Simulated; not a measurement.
# C2H3F2Ga: trial inputs and their diagnosis

3 inputs were typed for C2H3F2Ga. Each is run as it stands; the log then has to tell whether the result can be used.

Method: the settings change from run to run; program: unnamed code, Gaussian basis.

## 1. The molecule

The geometry comes from an earlier relaxation with PBE0-D4 in a triple-zeta def2 set; it is a stationary point, not always the lowest conformer.

SMILES `C=[CH][Ga]([F])[F]`, 8 atoms, charge 0, spin multiplicity 1.

Atoms are counted from 1 here; the program's logs count them from 0.

Bond lengths: C1–C2 1.330 Å, C1–H6 1.086 Å, C1–H7 1.087 Å, C2–Ga3 1.920 Å, C2–H8 1.086 Å, Ga3–F4 1.744 Å, Ga3–F5 1.747 Å. Angles: C2–C1–H6 122.3°, C2–C1–H7 121.6°, H6–C1–H7 116.1°, C1–C2–Ga3 120.4°, C1–C2–H8 119.9°, Ga3–C2–H8 119.7°, C2–Ga3–F4 126.3°, C2–Ga3–F5 121.7°, F4–Ga3–F5 111.9°.

## 2. Attempt 1

The input, in.yaml:

```yaml
crystal:
  periodic: [false, false, false]
  atoms:
    - {symbol: C, position_ang: [0.334430, -0.351908, 1.342780]}
    - {symbol: C, position_ang: [-0.131166, -0.697663, 0.145466]}
    - {symbol: Ga, position_ang: [-0.246357, 0.601600, -1.263515]}
    - {symbol: F, position_ang: [-0.824440, 0.319393, -2.884278]}
    - {symbol: F, position_ang: [0.245131, 2.261308, -1.025558]}
    - {symbol: H, position_ang: [0.661464, 0.658602, 1.568443]}
    - {symbol: H, position_ang: [0.408770, -1.071288, 2.154626]}
    - {symbol: H, position_ang: [-0.447842, -1.720045, -0.037975]}
basis:
  gaussian: {orbitals: def2-TZVP, fitting: {mean_field: def2-universal-jkfit}}
hamiltonian: {xc: {name: HF}}
correlation: {active_space: {window: {electrons: 6, orbitals: 2}}}
```

Launch:

```sh
$ dft run in.yaml --threads 4 --pin off --events-out ev --progress --plain --max-ram 10444MiB
```

Log:

```text
Functional definition: HF
  name "HF"
  cite "Fock, Z. Phys. 61, 126 (1930) doi:10.1007/BF01340294"
  parent pbe
  exchange = exact_x
  correlation = 0
624 factors; integrals over basis functions are off by at most 1.6e0 eV
mean field evaluation 1: about -59855.4899 eV, gradient 4.7e1 eV
mean field evaluation 2: about -59858.2488 eV, gradient 3.3e1 eV
mean field evaluation 4: about -59859.6301 eV, gradient 1.5e0 eV
mean field evaluation 8: about -59859.6344 eV, gradient 2.6e-6 eV
mean field -59859.63441529 eV, -2199.8009904444 hartree, gradient 2.6e-6 eV, S^2 0.000000; 0 other end points of the search recorded, 0 dependent functions left out
reference -59859.63441529 eV, -2199.8009904444 hartree; 32, 32 occupied and 158, 158 virtual orbitals, 624 factors
Error: 6 electrons in 2 orbitals form no window around the highest filled level of the reference
```

It took 0.8 s on 4 threads of Arm Neoverse V2, shared host.

Diagnosis: It ended in an error. The active space doesn't fit the electrons. To mend it, choose a window whose electrons and orbitals fit the reference.

## 3. Attempt 2

The input, in.yaml:

```yaml
crystal:
  periodic: [false, false, false]
  atoms:
    - {symbol: C, position_ang: [0.334430, -0.351908, 1.342780]}
    - {symbol: C, position_ang: [-0.131166, -0.697663, 0.145466]}
    - {symbol: Ga, position_ang: [-0.246357, 0.601600, -1.263515]}
    - {symbol: F, position_ang: [-0.824440, 0.319393, -2.884278]}
    - {symbol: F, position_ang: [0.245131, 2.261308, -1.025558]}
    - {symbol: H, position_ang: [0.661464, 0.658602, 1.568443]}
    - {symbol: H, position_ang: [0.408770, -1.071288, 2.154626]}
    - {symbol: H, position_ang: [-0.447842, -1.720045, -0.037975]}
basis:
  gaussian: {orbitals: STO-3G}
magnetization: {spin_polarized: true, initial_magnetization: 1}
hamiltonian: {xc: {name: r2SCAN50}}
scf: {lower_state_search: light}
output: {forces: true}
```

The command is unchanged.

Log:

```text
Error: a molecule whose nuclei and cores have a total charge of 64 cannot have a net charge of 0 together with 1 unpaired electrons
```

Run time: 0.05 s. Hardware: 4 threads of Arm Neoverse V2, shared host.

**Diagnosis.** Refused before any calculation. The number of unpaired electrons doesn't fit the electron count. Cure: make charge and initial_magnetization agree: an even electron count takes an even number of unpaired electrons.

## 4. Attempt 3

The input, in.yaml:

```yaml
crystal:
  periodic: [false, false, false]
  atoms:
    - {symbol: C, position_ang: [-0.131166, -0.697663, 0.195466]}
    - {symbol: C, position_ang: [-0.131166, -0.697663, 0.145466]}
    - {symbol: Ga, position_ang: [-0.246357, 0.601600, -1.263515]}
    - {symbol: F, position_ang: [-0.824440, 0.319393, -2.884278]}
    - {symbol: F, position_ang: [0.245131, 2.261308, -1.025558]}
    - {symbol: H, position_ang: [0.661464, 0.658602, 1.568443]}
    - {symbol: H, position_ang: [0.408770, -1.071288, 2.154626]}
    - {symbol: H, position_ang: [-0.447842, -1.720045, -0.037975]}
basis:
  gaussian: {orbitals: def2-mTZVPP}
total_charge: 1
magnetization: {spin_polarized: true, initial_magnetization: 1}
hamiltonian: {xc: {name: wB97M-V}}
scf: {lower_state_search: off}
output: {forces: true}
```

The command is unchanged.

Log, cut to the lines that bear on the results:

```text
Functional definition: wB97M-V
  name "wB97M-V"
  cite "Mardirossian & Head-Gordon, J. Chem. Phys. 144, 214110 (2016) doi:10.1063/1.4952647"
  cite "Becke, J. Chem. Phys. 107, 8554 (1997) doi:10.1063/1.475007"
  cite "Vydrov & Van Voorhis, J. Chem. Phys. 133, 244103 (2010) doi:10.1063/1.3521275"
  # Of w^i u^j: cxij and so on, Table III.
[...]
  gx(w, u) = 1 - cx + cx01*u + cx10*w
  gss(w, u) = css00 + css04*u^4 + css10*w + css20*w^2 + css43*w^4*u^3
  gos(w, u) = cos00 + cos10*w + (cos20 + cos21*u)*w^2 + (cos60 + cos61*u)*w^6
[...]
      + integral(e_c_pw_mod_opposite_spin*gos(b97_w_opposite, b97_u_opposite)) + vv10(b, c)
[...]
1228 factors; integrals over basis functions are off by at most 7.7e-4 eV
280 factors; integrals over basis functions are off by at most 9.3e-6 eV
[...]
a density is far from that of the atoms, so the factors are made again for it
[...]
Total energy: -52165.69559153 eV, -1917.0539538103 hartree
Atom 0 at    -0.131166    -0.697663     0.195466 Å, force    11.005677    28.371912 196022.818283 eV/Å
Atom 1 at    -0.131166    -0.697663     0.145466 Å, force    -6.421586   -19.852531 -196013.001406 eV/Å
Atom 2 at    -0.246357     0.601600    -1.263515 Å, force    -0.737810     5.518406    -6.642264 eV/Å
Atom 3 at    -0.824440     0.319393    -2.884278 Å, force     0.177896     0.127069     0.692819 eV/Å
Atom 4 at     0.245131     2.261308    -1.025558 Å, force     0.052745    -0.565682     0.146170 eV/Å
Atom 5 at     0.661464     0.658602     1.568443 Å, force    -0.288902    -2.000768     0.793564 eV/Å
Atom 6 at     0.408770    -1.071288     2.154626 Å, force     0.189738     2.138685    -0.936528 eV/Å
Atom 7 at    -0.447842    -1.720045    -0.037975 Å, force    -3.977758   -13.737090    -3.870639 eV/Å
Dipole moment:     0.332337    -1.093085     2.074879 e Å
Checks for a lower state left out: stability, starts, cluster_reference, orbital_swaps, neighbouring_geometries, increment
```

Wall time 25 s (4 threads of Arm Neoverse V2, shared host); peak memory 0.79 GiB.

**Diagnosis.** It ended without an error, which proves nothing about the input. One atom was put on top of another. The shortest distance is 0.05 Å (C1–C2), against 1.09 Å in the relaxed molecule. It also asks for charge 1 and multiplicity 2, another species or state than the molecule above. Its energy is no property of the relaxed molecule. To mend it, restore the atom's position, and set charge and spin to those of the species named.

## 5. Summary

```
attempt                level                ended                                                            cause    time
      1         HF/def2-TZVP  stopped by an error                       the active space doesn't fit the electrons   0.8 s
      2      r2SCAN50/STO-3G              refused  the number of unpaired electrons doesn't fit the electron count  0.05 s
      3  wB97M-V/def2-mTZVPP            converged                               one atom was put on top of another    25 s
```

1 stopped by an error, 1 refused, 1 converged. A refusal costs next to no computing time. The dangerous case is the input that converges on a wrong geometry, charge, spin, basis or grid: often only a look at the input shows it.
